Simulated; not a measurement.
# GaN: Se on a N site

Aim: put Se on a N site into a supercell of GaN, relax it, and see where its spin, its levels and any extra charge sit.

The COD entry's cell or inner coordinates are ideal or old and differ from later refinements, so a difference from it is no clean test against experiment.

Computed with an electronic-structure code (DFT PBE, scalar-relativistic, plane waves, PAW, unless a step's input says otherwise).

### 1 The starting structure

It takes space group P6_3mc (No. 186, hexagonal). Conventional cell: a = 3.180 Å, b = 3.180 Å, c = 5.166 Å, α = 90.00°, β = 90.00°, γ = 120.00°. Around Ga (site symmetry 3m) lie 4 N at 1.94 to 1.95 Å. N (site symmetry 3m) is surrounded by 4 Ga at 1.94 to 1.95 Å.

Coordinates:

```
CELL_PARAMETERS angstrom
-4.77000 2.75396 5.16600
4.77000 -2.75396 5.16600
4.77000 8.26188 -5.16600
ATOMIC_POSITIONS crystal
Ga 0.83333 0.16667 0.00000
Ga 0.33333 0.66667 0.00000
Ga 0.16667 0.00000 0.16667
Ga 0.66667 0.50000 0.16667
Ga 0.50000 0.83333 0.33333
Ga 0.00000 0.33333 0.33333
Ga 0.83333 0.66667 0.50000
Ga 0.33333 0.16667 0.50000
Ga 0.16667 0.50000 0.66667
Ga 0.66667 0.00000 0.66667
Ga 0.50000 0.33333 0.83333
Ga 0.00000 0.83333 0.83333
Ga 0.41667 0.08333 0.00000
Ga 0.91667 0.58333 0.00000
Ga 0.75000 0.91667 0.16667
Ga 0.25000 0.41667 0.16667
Ga 0.08333 0.75000 0.33333
Ga 0.58333 0.25000 0.33333
Ga 0.41667 0.58333 0.50000
Ga 0.91667 0.08333 0.50000
Ga 0.75000 0.41667 0.66667
Ga 0.25000 0.91667 0.66667
Ga 0.08333 0.25000 0.83333
Ga 0.58333 0.75000 0.83333
N 0.02083 0.35417 0.00000
N 0.52083 0.85417 0.00000
N 0.35417 0.18750 0.16667
N 0.85417 0.68750 0.16667
N 0.68750 0.02083 0.33333
N 0.18750 0.52083 0.33333
N 0.02083 0.85417 0.50000
N 0.52083 0.35417 0.50000
N 0.35417 0.68750 0.66667
N 0.85417 0.18750 0.66667
N 0.68750 0.52083 0.83333
N 0.18750 0.02083 0.83333
N 0.60417 0.27083 0.00000
N 0.10417 0.77083 0.00000
N 0.93750 0.10417 0.16667
N 0.43750 0.60417 0.16667
N 0.27083 0.93750 0.33333
N 0.77083 0.43750 0.33333
N 0.60417 0.77083 0.50000
N 0.10417 0.27083 0.50000
N 0.93750 0.60417 0.66667
N 0.43750 0.10417 0.66667
N 0.27083 0.43750 0.83333
N 0.77083 0.93750 0.83333
```

The runs take a perfect supercell of 48 atoms; the defect goes to fractional position (0.021, 0.354, 0.000).

### 2 The perfect supercell

Input file input.yaml:

```yaml
crystal:
  lattice:
    - [-4.77, 2.753961, 5.166]
    - [4.77, -2.753961, 5.166]
    - [4.77, 8.261882, -5.166]
  atoms:
    - { symbol: Ga, position: [0.833333, 0.166667, 0.0] }
    - { symbol: Ga, position: [0.333333, 0.666667, 0.0] }
    - { symbol: Ga, position: [0.166666, 0.0, 0.166667] }
    - { symbol: Ga, position: [0.666666, 0.5, 0.166667] }
    - { symbol: Ga, position: [0.5, 0.833334, 0.333333] }
    - { symbol: Ga, position: [0.0, 0.333334, 0.333333] }
    - { symbol: Ga, position: [0.833333, 0.666667, 0.5] }
    - { symbol: Ga, position: [0.333333, 0.166667, 0.5] }
    - { symbol: Ga, position: [0.166666, 0.5, 0.666667] }
    - { symbol: Ga, position: [0.666666, 0.0, 0.666667] }
    - { symbol: Ga, position: [0.5, 0.333334, 0.833333] }
    - { symbol: Ga, position: [0.0, 0.833334, 0.833333] }
    - { symbol: Ga, position: [0.416667, 0.083333, 0.0] }
    - { symbol: Ga, position: [0.916667, 0.583333, 0.0] }
    - { symbol: Ga, position: [0.75, 0.916666, 0.166667] }
    - { symbol: Ga, position: [0.25, 0.416666, 0.166667] }
    - { symbol: Ga, position: [0.083334, 0.75, 0.333333] }
    - { symbol: Ga, position: [0.583334, 0.25, 0.333333] }
    - { symbol: Ga, position: [0.416667, 0.583333, 0.5] }
    - { symbol: Ga, position: [0.916667, 0.083333, 0.5] }
    - { symbol: Ga, position: [0.75, 0.416666, 0.666667] }
    - { symbol: Ga, position: [0.25, 0.916666, 0.666667] }
    - { symbol: Ga, position: [0.083334, 0.25, 0.833333] }
    - { symbol: Ga, position: [0.583334, 0.75, 0.833333] }
    - { symbol: "N", position: [0.020833, 0.354167, 0.0] }
    - { symbol: "N", position: [0.520833, 0.854167, 0.0] }
    - { symbol: "N", position: [0.354166, 0.1875, 0.166667] }
    - { symbol: "N", position: [0.854166, 0.6875, 0.166667] }
    - { symbol: "N", position: [0.6875, 0.020834, 0.333333] }
    - { symbol: "N", position: [0.1875, 0.520834, 0.333333] }
    - { symbol: "N", position: [0.020833, 0.854167, 0.5] }
    - { symbol: "N", position: [0.520833, 0.354167, 0.5] }
    - { symbol: "N", position: [0.354166, 0.6875, 0.666667] }
    - { symbol: "N", position: [0.854166, 0.1875, 0.666667] }
    - { symbol: "N", position: [0.6875, 0.520834, 0.833333] }
    - { symbol: "N", position: [0.1875, 0.020834, 0.833333] }
    - { symbol: "N", position: [0.604167, 0.270833, 0.0] }
    - { symbol: "N", position: [0.104167, 0.770833, 0.0] }
    - { symbol: "N", position: [0.9375, 0.104166, 0.166667] }
    - { symbol: "N", position: [0.4375, 0.604166, 0.166667] }
    - { symbol: "N", position: [0.270834, 0.9375, 0.333333] }
    - { symbol: "N", position: [0.770834, 0.4375, 0.333333] }
    - { symbol: "N", position: [0.604167, 0.770833, 0.5] }
    - { symbol: "N", position: [0.104167, 0.270833, 0.5] }
    - { symbol: "N", position: [0.9375, 0.604166, 0.666667] }
    - { symbol: "N", position: [0.4375, 0.104166, 0.666667] }
    - { symbol: "N", position: [0.270834, 0.4375, 0.833333] }
    - { symbol: "N", position: [0.770834, 0.9375, 0.833333] }
basis:
  ecutwfc: 420
  fft_grid_basis: typed
kpoints:
  mp_grid: { grid: [2, 2, 2] }
hamiltonian:
  xc: pbe
  pseudopotentials: { kind: paw }
scf:
  occupations: { method: gaussian, width: 0.05 }
output:
  forces: true
  stress: false
  eigenvalues: true
  bader: false
  write_density: true
  volumetric_format: npy
```

The run is started by

```
$ dft run input.yaml --threads 8 --pin off --max-ram 16384MiB --backend cpu --events-out ev --progress --plain --runs-dir out
```

The program printed (excerpt; [...] marks lines left out):

```text
Warning: the atoms were moved onto the symmetric positions of the space group found under crystal.symmetry.tolerance 1.0e-5 (fractional; no operation is sought that the atoms, as they stand in a round, miss by more than twice it, and no atom is moved by as much as it), and the run uses [...]
Warning: RAYON_NUM_THREADS=8 ignored (pool sized by the plan → 8); use --threads N
[...]
Pseudopotentials: kind: paw
Pseudopotential: Ga, paw, valence charge 13, recommended cutoff 420 eV (normal), Ga.paw
Pseudopotential: N, paw, valence charge 5, recommended cutoff 420 eV (normal), N.paw
Functional definition: PBE
[...]
Crystal: 48 atoms, lattice volume = 542.901 Å³
Basis set: ecut = 420 eV, 10589 PW (Γ), exchange–correlation on 108×108×150 points (8 copies of the dense FFT grid, shifted against one another)
[...]
SCF iter   1: F=—  HF=-100029.517957 eV  |F-HF|=—  |Δ(HF+E_count)|=         —  Δρ=8.18e-4  dr2=1.87e-3  ethr=1.77e-3  ⟨swp⟩=5.8  Hψ=4628  notcnv=0  defer=34
[...]
SCF iter   6: F=-100029.524318 eV  HF=-100029.524318 eV  |F-HF|=4.65e-8  |Δ(HF+E_count)|=   2.52e-6  Δρ=3.86e-6  dr2=5.75e-8  ethr=2.31e-11  ⟨swp⟩=7.4  Hψ=5428  notcnv=0
[...]
SCF converged after 6 iterations
Free energy (F): -100029.524318 eV
[...]
E sigma→0 (E₀):  -100029.524318 eV
Fermi energy:    10.835394 eV
[...]
--- Forces (eV/Å), atoms counted from 1 ---
  atom   1  Ga     0.00134697    -0.00077767    -0.13712263
  atom   2  Ga     0.00134697    -0.00077767    -0.13712263
  atom   3  Ga     0.00134697    -0.00077767    -0.13712263
  atom   4  Ga     0.00134697    -0.00077767    -0.13712263
  atom   5  Ga     0.00134697    -0.00077767    -0.13712263
  atom   6  Ga     0.00134697    -0.00077767    -0.13712263
  atom   7  Ga     0.00134697    -0.00077767    -0.13712263
  atom   8  Ga     0.00134697    -0.00077767    -0.13712263
[...]
--- Band table (eV; the first three rows and the last of 5) ---
[...]
```

Wall time 11 s (8 threads of Arm Neoverse N1, shared host); peak memory 3.4 GiB.

### 3 Relaxing the defect cell


Input file input.yaml:

```yaml
crystal:
  lattice:
    - [-4.77, 2.753961, 5.166]
    - [4.77, -2.753961, 5.166]
    - [4.77, 8.261882, -5.166]
  atoms:
    - { symbol: Ga, position: [0.8360768406, 0.1703723169, 0.0021658049], spin: 0.5 }
    - { symbol: Ga, position: [0.333333, 0.666667, 0.0] }
    - { symbol: Ga, position: [0.166666, 0.0, 0.166667] }
    - { symbol: Ga, position: [0.666666, 0.5, 0.166667] }
    - { symbol: Ga, position: [0.5, 0.833334, 0.333333] }
    - { symbol: Ga, position: [0.0, 0.333334, 0.333333] }
    - { symbol: Ga, position: [0.833333, 0.666667, 0.5] }
    - { symbol: Ga, position: [0.333333, 0.166667, 0.5] }
    - { symbol: Ga, position: [0.166666, 0.5, 0.666667] }
    - { symbol: Ga, position: [0.666666, 0.0, 0.666667] }
    - { symbol: Ga, position: [0.5, 0.333334, 0.833333] }
    - { symbol: Ga, position: [0.0, 0.833334, 0.833333] }
    - { symbol: Ga, position: [0.416667, 0.083333, 0.0] }
    - { symbol: Ga, position: [0.920866505, 0.5846551443, -0.0042880744], spin: 0.5 }
    - { symbol: Ga, position: [0.75, 0.916666, 0.166667] }
    - { symbol: Ga, position: [0.2453379043, 0.4197089617, 0.162210536], spin: 0.5 }
    - { symbol: Ga, position: [0.083334, 0.75, 0.333333] }
    - { symbol: Ga, position: [0.583334, 0.25, 0.333333] }
    - { symbol: Ga, position: [0.416667, 0.583333, 0.5] }
    - { symbol: Ga, position: [0.916667, 0.083333, 0.5] }
    - { symbol: Ga, position: [0.75, 0.416666, 0.666667] }
    - { symbol: Ga, position: [0.25, 0.916666, 0.666667] }
    - { symbol: Ga, position: [0.0824027609, 0.2502832569, 0.832124467], spin: 0.5 }
    - { symbol: Ga, position: [0.583334, 0.75, 0.833333] }
    - { symbol: Se, position: [0.0236666661, 0.3539675967, -0.0011927375], spin: 0.5 }
    - { symbol: "N", position: [0.520833, 0.854167, 0.0] }
    - { symbol: "N", position: [0.3550516929, 0.1799576342, 0.1716822475] }
    - { symbol: "N", position: [0.858173544, 0.6895416589, 0.1722292296] }
    - { symbol: "N", position: [0.6875, 0.020834, 0.333333] }
    - { symbol: "N", position: [0.1875495843, 0.5202365729, 0.337068574] }
    - { symbol: "N", position: [0.020833, 0.854167, 0.5] }
    - { symbol: "N", position: [0.520833, 0.354167, 0.5] }
    - { symbol: "N", position: [0.354166, 0.6875, 0.666667] }
    - { symbol: "N", position: [0.8579785947, 0.1921237951, 0.6664993301] }
    - { symbol: "N", position: [0.6868841512, 0.5204924821, 0.8345579805] }
    - { symbol: "N", position: [0.1856865092, 0.0119090503, 0.8314445091] }
    - { symbol: "N", position: [0.6021091936, 0.2664281304, -0.0053413716] }
    - { symbol: "N", position: [0.0951507355, 0.7688755993, -0.0045765734] }
    - { symbol: "N", position: [0.9393394644, 0.108913637, 0.1684995786] }
    - { symbol: "N", position: [0.4321941288, 0.5977636767, 0.1596305659] }
    - { symbol: "N", position: [0.270834, 0.9375, 0.333333] }
    - { symbol: "N", position: [0.770834, 0.4375, 0.333333] }
    - { symbol: "N", position: [0.604167, 0.770833, 0.5] }
    - { symbol: "N", position: [0.104167, 0.270833, 0.5] }
    - { symbol: "N", position: [0.9375, 0.604166, 0.666667] }
    - { symbol: "N", position: [0.4375, 0.104166, 0.666667] }
    - { symbol: "N", position: [0.2771401744, 0.4408736988, 0.8360453883] }
    - { symbol: "N", position: [0.7731019471, 0.9454042501, 0.8343709854] }
magnetization:
  spin_polarized: true
basis:
  ecutwfc: 420
  fft_grid_basis: typed
kpoints:
  mp_grid: { grid: [2, 2, 2] }
hamiltonian:
  xc: pbe
  pseudopotentials: { kind: paw }
scf:
  occupations: { method: gaussian, width: 0.05 }
output:
  forces: true
  stress: false
  eigenvalues: false
  bader: false
  write_density: false
  volumetric_format: npy
  populations: true
relax:
  adjacent_minimum: "off"
  max_steps: 25
  f_tol: 0.05
```

The run is started by

```
$ dft run input.yaml --threads 8 --pin off --max-ram 16384MiB --backend cpu --events-out ev --progress --plain --runs-dir out
```

The program printed:

```text
settings of this run that can trade accuracy for cost: output.eigenvalues: false. Do not mix this run's numbers with those of runs without the same settings; the input reference describes each key
Warning: RAYON_NUM_THREADS=8 ignored (pool sized by the plan → 8); use --threads N
Engine: dft, aarch64-unknown-linux-gnu
[... 2 set-up lines as earlier in the session ...]
Pseudopotential: Se, paw, valence charge 16, recommended cutoff 420 eV (normal), Se.paw
[... 2 set-up lines as earlier in the session ...]
  parameter kappa = 0.804
  parameter beta = 0.06672455060314922
  exchange = pbe_x(kappa = kappa, mu = beta*pi^2/3)
  correlation = pbe_c(beta = beta)
Crystal: 48 atoms, lattice volume = 542.901 Å³
Basis set: ecut = 420 eV, 10589 PW (Γ), exchange–correlation on 108×108×150 points (8 copies of the dense FFT grid, shifted against one another)
Bands: 271, of which v1, the nominal top of the filled ones, is band 222 counted from 1 (221 counted from 0)
Symmetry: 1 space group operations
Space group: P1 (ITA 1), of the structure as read, at distance tolerance 8.2e-5 Å
Magnetic group: BNS 1.1 (UNI 1), of the structure as read, at distance tolerance 8.2e-5 Å
k-points: 8
Non-local potential: Ga, projectors of the file, l = 0: 2, l = 1: 2, l = 2: 3, l = 3: 1
Non-local potential: Se, projectors of the file, l = 0: 2, l = 1: 2, l = 2: 3, l = 3: 1
Non-local potential: N, projectors of the file, l = 0: 2, l = 1: 2, l = 2: 1
PAW form: soft (Blöchl's): semilocal exchange-correlation on the pseudo side does not see the compensation charge
PAW one-centre angular grid: Ga, 590 points (default); XC on 64 Gauss nodes
PAW one-centre angular grid: Se, 590 points (default); XC on 64 Gauss nodes
PAW one-centre angular grid: N, 110 points (default); XC on 64 Gauss nodes
Initial density: superposition of atomic densities (chi_scale 0.1, normalization cell, long waves kept (reshape's long-wave potential 0.16 eV rms))
Starting moments: Σ|m| = 2.5 μB on 5 of 48 sites
Initial wavefunctions: pseudopotential atomic-orbital guess
Functional: x = pbe(κ = 0.804, μ = 0.2195149727645171), c = pbe(β = 0.06672455060314922)
SCF iter   1: F=—  HF=-105118.071719 eV  |F-HF|=—  |Δ(HF+E_count)|=         —  Δρ=5.89e-2 (↑5.53e-2 ↓5.89e-2)  dr2=5.99e1  dr2_m=2.44e0  M=0.103 μB ∫|m|=0.171 μB  β_m=0.30  ethr=3.10e-3  ⟨swp⟩=5.0  Hψ=15943  notcnv=0  defer=213
preconditioner: auto → Resta (q_TF=auto, 2.637 Å⁻¹)  ε∞=4.8  [insulator: Δε(μ)=0.566 eV  Ē_g=17.029 eV  σ=0.050 eV  W_gap=0.59  n_scr=172 (ndim 8)  ℏωp=33.2 eV  f_vac=0.000  D(μ)=9.93/eV (n_scr^D=52)  ε∞_Penn≈4.8]
spin=Collinear: Resta preconditioning applied to the charge; magnetization (m = ρ↑ − ρ↓) channel mixes plain (no charge-response kernel on spin).
SCF iter   2: F=—  HF=-105106.058412 eV  |F-HF|=—  |Δ(HF+E_count)|=    1.20e1  Δρ=3.50e-2 (↑3.22e-2 ↓3.50e-2)  dr2=1.73e1  dr2_m=1.21e0  M=0.122 μB ∫|m|=0.168 μB  β_m=0.30  ethr=3.10e-3  ⟨swp⟩=2.0  Hψ=6042  notcnv=0  defer=678
SCF iter   3: F=—  HF=-105102.182285 eV  |F-HF|=—  |Δ(HF+E_count)|=    3.88e0  Δρ=1.84e-2 (↑1.73e-2 ↓1.84e-2)  dr2=2.27e0  dr2_m=5.96e-1  M=0.090 μB ∫|m|=0.139 μB  β_m=0.30  ethr=3.10e-3  ⟨swp⟩=2.6  Hψ=6625  notcnv=0  defer=670
SCF iter   4: F=—  HF=-105101.880198 eV  |F-HF|=—  |Δ(HF+E_count)|=   3.02e-1  Δρ=8.35e-3 (↑8.35e-3 ↓7.79e-3)  dr2=1.11e-1  dr2_m=2.96e-1  M=0.097 μB ∫|m|=0.125 μB  β_m=0.30  ethr=5.12e-4  ⟨swp⟩=3.0  Hψ=5948  notcnv=0  defer=648
SCF iter   5: F=—  HF=-105101.917670 eV  |F-HF|=—  |Δ(HF+E_count)|=   3.75e-2  Δρ=6.06e-3 (↑6.06e-3 ↓5.62e-3)  dr2=4.62e-2  dr2_m=1.47e-1  M=0.080 μB ∫|m|=0.105 μB  β_m=0.30  ethr=2.50e-5  ⟨swp⟩=2.6  Hψ=6811  notcnv=0  defer=648
SCF iter   6: F=—  HF=-105101.962930 eV  |F-HF|=—  |Δ(HF+E_count)|=   4.53e-2  Δρ=3.93e-3 (↑3.81e-3 ↓3.93e-3)  dr2=3.04e-3  dr2_m=7.34e-2  M=0.068 μB ∫|m|=0.087 μB  β_m=0.30  ethr=1.04e-5  ⟨swp⟩=2.0  Hψ=7891  notcnv=0  defer=648
Mixer restart at iter 6: flushing history
[... 113 lines left out ...]
    - { symbol: Ga, position: [0.4228105184733596, 0.5844028266755195, 0.5047915935719148] }
    - { symbol: Ga, position: [0.9179273641024648, 0.07947265729781397, 0.49494089871272845] }
    - { symbol: Ga, position: [0.7518638229150082, 0.4160863421968761, 0.6658724256316152] }
    - { symbol: Ga, position: [0.25239089979736823, 0.9120893684621397, 0.6614749934810196] }
    - { symbol: Ga, position: [0.09435611785709724, 0.23287076588078454, 0.8026435074971412] }
    - { symbol: Ga, position: [0.5719131641184474, 0.7435893152626588, 0.828935318765999] }
    - { symbol: Se, position: [0.016514999787574425, 0.355110021203621, -0.0001357291868684385] }
    - { symbol: N, position: [0.5193301353413717, 0.8553929648558847, -0.00014999476057543648] }
    - { symbol: N, position: [0.3620339269466565, 0.18723943979050425, 0.1731040984475042] }
    - { symbol: N, position: [0.853432784293028, 0.6919860519365542, 0.17160974534507983] }
    - { symbol: N, position: [0.6875666427622779, 0.02226075213996559, 0.3357411881369244] }
    - { symbol: N, position: [0.1932818801393753, 0.5258142704340292, 0.3413278450918629] }
    - { symbol: N, position: [0.02234092870811827, 0.8536887473333743, 0.49871008679756823] }
    - { symbol: N, position: [0.5234929204375248, 0.35485767373345767, 0.5009851686543589] }
    - { symbol: N, position: [0.35171420514588336, 0.686420018721265, 0.6640187914240642] }
    - { symbol: N, position: [0.8518346467818899, 0.18433574511432788, 0.6583901933229279] }
    - { symbol: N, position: [0.6816967482743571, 0.520171622830395, 0.8280831042464301] }
    - { symbol: N, position: [0.18880892065462884, 0.014011480983278146, 0.8265767842120658] }
    - { symbol: N, position: [0.5925551604193785, 0.26809796325783813, -0.000123348482263419] }
    - { symbol: N, position: [0.10858285413354085, 0.7851127448422192, -0.00016615768768210581] }
    - { symbol: N, position: [0.9356426452202984, 0.10042985092578982, 0.17259519608290416] }
    - { symbol: N, position: [0.4479031273928461, 0.6114307470409884, 0.16995810808231981] }
    - { symbol: N, position: [0.2722946542697645, 0.9383920813272655, 0.33396923074066737] }
    - { symbol: N, position: [0.7740044841060569, 0.4382128154723362, 0.3340258495405989] }
    - { symbol: N, position: [0.6065289147267061, 0.7708262189041702, 0.5000072124268676] }
    - { symbol: N, position: [0.10640111547873404, 0.27070580268507305, 0.49971082172732995] }
    - { symbol: N, position: [0.9381908134828578, 0.604255237851947, 0.6657418559699714] }
    - { symbol: N, position: [0.439849921891958, 0.10406274053022478, 0.665677369570788] }
    - { symbol: N, position: [0.27782207623746913, 0.44135716013679926, 0.8297824708759012] }
    - { symbol: N, position: [0.7629303328194433, 0.9276674704926255, 0.8271182174266918] }
--- Löwdin populations: 48 sites ---
  site symbol       q [e]    m [muB]
     0     Ga     12.3441     0.0084
     1     Ga     12.2465     0.0141
     2     Ga     12.2264     0.0002
     3     Ga     12.2296     0.0028
     4     Ga     12.2262     0.0008
     5     Ga     12.2361     0.0053
     6     Ga     12.2284     0.0002
     7     Ga     12.2285     0.0002
     8     Ga     12.2262     0.0008
     9     Ga     12.2361     0.0053
    10     Ga     12.2296     0.0028
    11     Ga     12.2263     0.0002
    12     Ga     12.2247     0.0033
    13     Ga     12.3685     0.0395
    14     Ga     12.2394     0.0072
    15     Ga     12.3510     0.0023
    16     Ga     12.2246     0.0024
    17     Ga     12.2300     0.0012
    18     Ga     12.2322     0.0002
    19     Ga     12.2322     0.0002
    20     Ga     12.2245     0.0024
    21     Ga     12.2300     0.0012
    22     Ga     12.3510     0.0023
    23     Ga     12.2394     0.0073
    24     Se     15.9452    -0.0008
    25      N      5.7473     0.0110
    26      N      5.7429     0.0033
    27      N      5.7428     0.0116
    28      N      5.7452    -0.0001
    29      N      5.7417     0.0032
    30      N      5.7433     0.0012
    31      N      5.7434     0.0012
    32      N      5.7452    -0.0001
    33      N      5.7417     0.0032
    34      N      5.7428     0.0117
    35      N      5.7429     0.0033
    36      N      5.7425     0.0028
    37      N      5.7415     0.0095
    38      N      5.7449     0.0098
    39      N      5.7428     0.0036
    40      N      5.7422     0.0009
    41      N      5.7423     0.0034
    42      N      5.7431     0.0010
    43      N      5.7431     0.0010
    44      N      5.7422     0.0009
    45      N      5.7423     0.0034
    46      N      5.7428     0.0036
    47      N      5.7449     0.0098
  spilling = 0.002098 (of n_electrons = 443.000000)
settings of this run that can trade accuracy for cost: output.eigenvalues: false. Do not mix this run's numbers with those of runs without the same settings; the input reference describes each key
```

Wall time 5.5 min (8 threads of Arm Neoverse N1, shared host); peak memory 5.8 GiB.

```
step  energy from step 1 (eV)  largest force component (eV/Å)
   1                    0.000                          14.121
   2                   -6.193                           5.195
   3                   -8.082                           1.331
   4                   -8.303                           0.412
   5                   -8.333                           0.097
   6                   -8.345                           0.034
```

(Continued in part 2 of 4.)
